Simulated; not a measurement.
Program: an electronic-structure code.

The input (input.yaml):

```yaml
crystal:
  lattice:
    - [-3.034844, -5.256504, 0.0]
    - [4.552266, -2.628252, 0.0]
    - [0.0, 0.0, 5.966941]
  atoms:
    - { symbol: Ta, position: [0.75, 0.5, 0.25] }
    - { symbol: "N", position: [0.5, 0.6666667, 0.0] }
    - { symbol: Ta, position: [0.75, 0.5, 0.75] }
    - { symbol: "N", position: [0.5, 0.6666667, 0.5] }
    - { symbol: Ta, position: [0.5, 0.0, 0.25] }
    - { symbol: "N", position: [0.25, 0.1666667, 0.0] }
    - { symbol: Ta, position: [0.5, 0.0, 0.75] }
    - { symbol: "N", position: [0.25, 0.1666667, 0.5] }
    - { symbol: Ta, position: [0.25, 0.5, 0.25] }
    - { symbol: "N", position: [0.0, 0.6666667, 0.0] }
    - { symbol: Ta, position: [0.25, 0.5, 0.75] }
    - { symbol: "N", position: [0.0, 0.6666667, 0.5] }
    - { symbol: Ta, position: [0.0, 0.0, 0.25] }
    - { symbol: "N", position: [0.75, 0.1666667, 0.0] }
    - { symbol: Ta, position: [0.0, 0.0, 0.75] }
    - { symbol: "N", position: [0.75, 0.1666667, 0.5] }
basis:
  ecutwfc: 420.0
kpoints:
  mp_grid: { grid: [2, 2, 2] }
hamiltonian:
  xc: pbe
  pseudopotentials: { kind: paw, paw: { folder: soft_1 } }
scf:
  occupations: { method: fermi_dirac, width: 0.17 }
  lower_state_search: "off"
  max_iter: 96
md:
  timestep: 1.5
  n_steps: 25
  ensemble: nve
  temperature: 300.0
  initial_velocities: maxwell_boltzmann
  seed: 162891
  friction: 0.01
```

Run as:

```bash
$ dft run input.yaml --threads 1 --pin off --max-ram 3072MiB --backend cpu --events-out ev --progress --plain --runs-dir out
```

Q: What does the program answer?

A: The program refused the input.

```
Error: invalid value for `md.friction`: only applies to ensemble: nvt_langevin or npt_langevin — drop it or switch ensemble
```

Run time: the PBE dynamics run behind this (16 atoms in its input) lasted 0.05 s of wall time on one thread of AMD EPYC 7R13 (Zen 3). The host was shared, and the program was a development build.
